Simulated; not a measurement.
# ClH5SiSn: single points with varied inputs

Aim: run ClH5SiSn under a spread of inputs, and see what each costs and gives.

The runs use an electronic-structure code, Gaussian basis; the settings change from run to run.

### Step 1. The relaxed structure

The geometry comes from an earlier relaxation with PBE0-D4 in a triple-zeta def2 set; it is a stationary point, not always the lowest conformer. Sn takes a core potential in def2 sets; no spin-orbit term is included.

SMILES `Cl[SiH2][SnH3]`, 8 atoms, charge 0, spin multiplicity 1.

Atoms are counted from 1 here; the program's logs count them from 0.

Bond lengths: Cl1–Si2 2.065 Å, Si2–Sn3 2.563 Å, Si2–H4 1.484 Å, Si2–H5 1.484 Å, Sn3–H6 1.705 Å, Sn3–H7 1.708 Å, Sn3–H8 1.705 Å. Angles: Cl1–Si2–Sn3 109.3°, Cl1–Si2–H4 107.6°, Cl1–Si2–H5 107.6°, Sn3–Si2–H4 111.7°, Sn3–Si2–H5 111.7°, H4–Si2–H5 108.8°, Si2–Sn3–H6 110.0°, Si2–Sn3–H7 110.2°, Si2–Sn3–H8 110.0°, H6–Sn3–H7 108.8°, H6–Sn3–H8 109.1°, H7–Sn3–H8 108.8°.

### Step 2. RPA/STO-3G

Options: multiplicity 3, correlated electrons set to all.

Contents of in.yaml:

```yaml
crystal:
  periodic: [false, false, false]
  atoms:
    - {symbol: Cl, position_ang: [-2.312063, 1.355112, -0.316369]}
    - {symbol: Si, position_ang: [-0.645022, 0.374165, -1.038312]}
    - {symbol: Sn, position_ang: [0.772329, -0.449924, 0.932157]}
    - {symbol: H, position_ang: [-1.117731, -0.750796, -1.883617]}
    - {symbol: H, position_ang: [0.103513, 1.330820, -1.891572]}
    - {symbol: H, position_ang: [-0.142048, -1.511428, 1.904044]}
    - {symbol: H, position_ang: [2.151498, -1.279060, 0.359496]}
    - {symbol: H, position_ang: [1.281623, 0.874010, 1.878372]}
basis:
  gaussian: {orbitals: STO-3G}
magnetization: {spin_polarized: true, initial_magnetization: 2}
hamiltonian: {xc: {name: HF}}
correlation: {method: rpa, electrons: all}
```

Started as:

```
$ dft run in.yaml --threads 2 --pin off --events-out ev --progress --plain --max-ram 4352MiB
```

Output:

```text
Functional definition: HF
  name "HF"
  cite "Fock, Z. Phys. 61, 126 (1930) doi:10.1007/BF01340294"
  parent pbe
  exchange = exact_x
  correlation = 0
621 factors; integrals over basis functions are off by at most 3.3e-5 eV
mean field evaluation 1: about -182481.8391 eV, gradient 9.9e0 eV
mean field evaluation 2: about -182481.8501 eV, gradient 9.9e0 eV
mean field evaluation 4: about -182483.5627 eV, gradient 1.6e0 eV
mean field evaluation 8: about -182483.7998 eV, gradient 3.6e-1 eV
mean field evaluation 16: about -182483.1971 eV, gradient 3.3e0 eV
mean field evaluation 32: about -182483.8264 eV, gradient 1.6e-2 eV
mean field -182483.82636441 eV, -6706.1569269121 hartree, gradient 1.9e-6 eV, S^2 2.004831; 4 other end points of the search recorded, 0 dependent functions left out
reference -182483.82636441 eV, -6706.1569269121 hartree; 44, 42 occupied and 6, 8 virtual orbitals, 621 factors
Total energy: -182487.06129952 eV, -6706.2758085845 hartree
```

Run time: 1.7 s. Hardware: 2 threads of Arm Neoverse V1, shared host.

⟨S²⟩ 2.005.

### Step 3. wB97X-V/STO-3G

Options: charge +1, multiplicity 2, atoms shaken by 0.08 Å, a point charge of -1.00 e beside it, the search for lower states set to light.

Contents of in.yaml:

```yaml
crystal:
  periodic: [false, false, false]
  atoms:
    - {symbol: Cl, position_ang: [-2.339902, 1.490683, -0.270513]}
    - {symbol: Si, position_ang: [-0.757563, 0.359239, -1.096953]}
    - {symbol: Sn, position_ang: [0.839533, -0.441120, 0.795072]}
    - {symbol: H, position_ang: [-1.152315, -0.703184, -1.920678]}
    - {symbol: H, position_ang: [0.150464, 1.274446, -1.960401]}
    - {symbol: H, position_ang: [-0.023537, -1.510371, 1.808554]}
    - {symbol: H, position_ang: [2.312324, -1.368902, 0.442526]}
    - {symbol: H, position_ang: [1.410811, 0.815619, 1.872273]}
basis:
  gaussian: {orbitals: STO-3G, point_charges: [{charge: -1.00, position_ang: [6.630, -0.097, 0.970]}]}
total_charge: 1
magnetization: {spin_polarized: true, initial_magnetization: 1}
hamiltonian: {xc: {name: wB97X-V}}
scf: {lower_state_search: light}
output: {forces: true}
```

The command is unchanged.

Output, cut to the lines that bear on the results:

```text
Functional definition: wB97X-V
  name "wB97X-V"
  cite "Mardirossian & Head-Gordon, Phys. Chem. Chem. Phys. 16, 9904 (2014) doi:10.1039/C3CP54374A"
  cite "Becke, J. Chem. Phys. 107, 8554 (1997) doi:10.1063/1.475007"
  cite "Vydrov & Van Voorhis, J. Chem. Phys. 133, 244103 (2010) doi:10.1063/1.3521275"
[...]
      + integral(e_c_pw_opposite_spin*poly(b97_u_opposite, cos0, cos1)) + vv10(b, c)
613 factors; integrals over basis functions are off by at most 4.1e-5 eV
176 factors; integrals over basis functions are off by at most 1.1e-6 eV
[...]
mean field -182563.79586556 eV, -6709.0957518741 hartree, gradient 3.1e-5 eV, S^2 0.753917; 4 other end points of the search recorded, 0 dependent functions left out
[...]
reference -182563.79586435 eV, -6709.0957518294 hartree; 43, 42 occupied and 7, 8 virtual orbitals, 613 factors
Total energy: -182563.79586435 eV, -6709.0957518294 hartree
Atom 0 at    -2.339902     1.490683    -0.270513 Å, force     0.905704    -0.800083    -0.377071 eV/Å
Atom 1 at    -0.757563     0.359239    -1.096953 Å, force     0.910347     2.961006    -0.952705 eV/Å
Atom 2 at     0.839533    -0.441120     0.795072 Å, force     3.379798    -1.168662     3.428575 eV/Å
Atom 3 at    -1.152315    -0.703184    -1.920678 Å, force    -0.833840    -1.279623    -0.382640 eV/Å
Atom 4 at     0.150464     1.274446    -1.960401 Å, force    -1.008247    -0.916882     1.478117 eV/Å
Atom 5 at    -0.023537    -1.510371     1.808554 Å, force    -0.357419     0.683676    -1.122739 eV/Å
Atom 6 at     2.312324    -1.368902     0.442526 Å, force    -1.722921     1.101682    -0.527820 eV/Å
Atom 7 at     1.410811     0.815619     1.872273 Å, force    -0.939466    -0.572724    -1.496993 eV/Å
Dipole moment:     0.264783    -0.173170    -0.570317 e Å
```

Run time: 12 s. Hardware: 2 threads of Arm Neoverse V1, shared host.

Largest force 4.954 eV/Å, ⟨S²⟩ 0.754.

### Step 4. wB97X-V/def2-TZVP

This run has charge +1, multiplicity 2, atoms shaken by 0.03 Å, relativity set to scalar.

Contents of in.yaml:

```yaml
crystal:
  periodic: [false, false, false]
  atoms:
    - {symbol: Cl, position_ang: [-2.332449, 1.330840, -0.332960]}
    - {symbol: Si, position_ang: [-0.615235, 0.383651, -1.048529]}
    - {symbol: Sn, position_ang: [0.757401, -0.453492, 0.909803]}
    - {symbol: H, position_ang: [-1.089313, -0.749066, -1.832141]}
    - {symbol: H, position_ang: [0.145598, 1.285923, -1.923725]}
    - {symbol: H, position_ang: [-0.142996, -1.555830, 1.899581]}
    - {symbol: H, position_ang: [2.123316, -1.273135, 0.353449]}
    - {symbol: H, position_ang: [1.255761, 0.804444, 1.890615]}
basis:
  gaussian: {orbitals: def2-TZVP}
total_charge: 1
magnetization: {spin_polarized: true, initial_magnetization: 1}
hamiltonian: {xc: {name: wB97X-V}, pseudopotentials: {relativity: scalar}}
output: {forces: true}
```

Launched as before.

Output, cut to the lines that bear on the results:

```text
Functional definition: wB97X-V
  name "wB97X-V"
  cite "Mardirossian & Head-Gordon, Phys. Chem. Chem. Phys. 16, 9904 (2014) doi:10.1039/C3CP54374A"
  cite "Becke, J. Chem. Phys. 107, 8554 (1997) doi:10.1063/1.475007"
  cite "Vydrov & Van Voorhis, J. Chem. Phys. 133, 244103 (2010) doi:10.1063/1.3521275"
[...]
      + integral(e_c_pw_opposite_spin*poly(b97_u_opposite, cos0, cos1)) + vv10(b, c)
1167 factors; their error is unknown
282 factors; integrals over basis functions are off by at most 2.6e-5 eV
[...]
mean field -26349.96353237 eV, -968.3432991679 hartree, gradient 6.7e-5 eV, S^2 0.756627; 2 other end points of the search recorded, 0 dependent functions left out
[...]
reference -26349.96352991 eV, -968.3432990773 hartree; 29, 28 occupied and 125, 126 virtual orbitals, 1167 factors
Total energy: -26349.96352991 eV, -968.3432990773 hartree
Relativity: scalar
Atom 0 at    -2.332449     1.330840    -0.332960 Å, force     1.570215    -0.733986    -0.137592 eV/Å
Atom 1 at    -0.615235     0.383651    -1.048529 Å, force    -2.900470     1.708659    -1.823717 eV/Å
Atom 2 at     0.757401    -0.453492     0.909803 Å, force     1.166560    -1.580628     2.862966 eV/Å
Atom 3 at    -1.089313    -0.749066    -1.832141 Å, force     0.076666    -0.769097     0.208532 eV/Å
Atom 4 at     0.145598     1.285923    -1.923725 Å, force     0.474126     0.258121     0.394460 eV/Å
Atom 5 at    -0.142996    -1.555830     1.899581 Å, force    -0.151197     0.422936    -0.673792 eV/Å
Atom 6 at     2.123316    -1.273135     0.353449 Å, force    -0.073340     0.055357    -0.677636 eV/Å
Atom 7 at     1.255761     0.804444     1.890615 Å, force    -0.162559     0.638637    -0.153221 eV/Å
Dipole moment:     0.088075    -0.014344    -0.411297 e Å
```

Wall time 26 s (2 threads of Arm Neoverse V1, shared host); peak memory 0.7 GiB.

Largest force 3.829 eV/Å, ⟨S²⟩ 0.757.

### Step 5. wPBEh/def2-SVP

This run has multiplicity 3, atoms shaken by 0.15 Å.

Contents of in.yaml:

```yaml
crystal:
  periodic: [false, false, false]
  atoms:
    - {symbol: Cl, position_ang: [-2.513818, 1.635188, -0.031088]}
    - {symbol: Si, position_ang: [-0.613105, 0.235989, -1.025938]}
    - {symbol: Sn, position_ang: [0.656065, -0.488239, 1.034052]}
    - {symbol: H, position_ang: [-1.204131, -0.817469, -2.024114]}
    - {symbol: H, position_ang: [-0.024379, 1.238342, -1.627142]}
    - {symbol: H, position_ang: [-0.267867, -1.480904, 1.895682]}
    - {symbol: H, position_ang: [2.167377, -1.317458, 0.499492]}
    - {symbol: H, position_ang: [1.380152, 0.887844, 1.770183]}
basis:
  gaussian: {orbitals: def2-SVP}
magnetization: {spin_polarized: true, initial_magnetization: 2}
hamiltonian: {xc: {name: wPBEh}}
output: {forces: true}
```

The command is unchanged.

Output, cut to the lines that bear on the results:

```text
Functional definition: wPBEh
  name "wPBEh"
  cite "Heyd, Scuseria & Ernzerhof, J. Chem. Phys. 118, 8207 (2003) doi:10.1063/1.1564060"
  cite "Krukau, Vydrov, Izmaylov & Scuseria, J. Chem. Phys. 125, 224106 (2006) doi:10.1063/1.2404663"
  cite "Heyd & Scuseria, J. Chem. Phys. 120, 7274 (2004) doi:10.1063/1.1668634"
  cite "Ernzerhof & Perdew, J. Chem. Phys. 109, 3313 (1998) doi:10.1063/1.476928"
  cite "Perdew, Burke & Ernzerhof, Phys. Rev. Lett. 77, 3865 (1996) doi:10.1103/PhysRevLett.77.3865"
  parent pbe
[...]
925 factors; integrals over basis functions are off by at most 8.2e-4 eV
90 factors; integrals over basis functions are off by at most 4.1e-7 eV
[...]
mean field -26295.33303478 eV, -966.3356654114 hartree, gradient 7.2e-6 eV, S^2 2.006786; 6 other end points of the search recorded, 0 dependent functions left out
[...]
reference -26295.33307637 eV, -966.3356669395 hartree; 30, 28 occupied and 57, 59 virtual orbitals, 925 factors
Total energy: -26295.33307637 eV, -966.3356669395 hartree
Atom 0 at    -2.513818     1.635188    -0.031088 Å, force    -0.626661     0.517214     0.434570 eV/Å
Atom 1 at    -0.613105     0.235989    -1.025938 Å, force    -2.692976    -4.417347     0.514370 eV/Å
Atom 2 at     0.656065    -0.488239     1.034052 Å, force     2.362233     0.498569    -1.048003 eV/Å
Atom 3 at    -1.204131    -0.817469    -2.024114 Å, force     0.646800     0.537827     0.895770 eV/Å
Atom 4 at    -0.024379     1.238342    -1.627142 Å, force     2.349588     3.710831    -2.189329 eV/Å
Atom 5 at    -0.267867    -1.480904     1.895682 Å, force    -0.966990    -0.963401     1.070497 eV/Å
Atom 6 at     2.167377    -1.317458     0.499492 Å, force    -0.661977     0.116486     0.210708 eV/Å
Atom 7 at     1.380152     0.887844     1.770183 Å, force    -0.410016    -0.000179     0.111418 eV/Å
Dipole moment:     0.128188    -0.118176     0.192374 e Å
```

Run time: 9.5 s. Hardware: 2 threads of Arm Neoverse V1, shared host.

Largest force 5.199 eV/Å, dipole 1.25 D, ⟨S²⟩ 2.007.

(Part 1 of 2 ends here.)
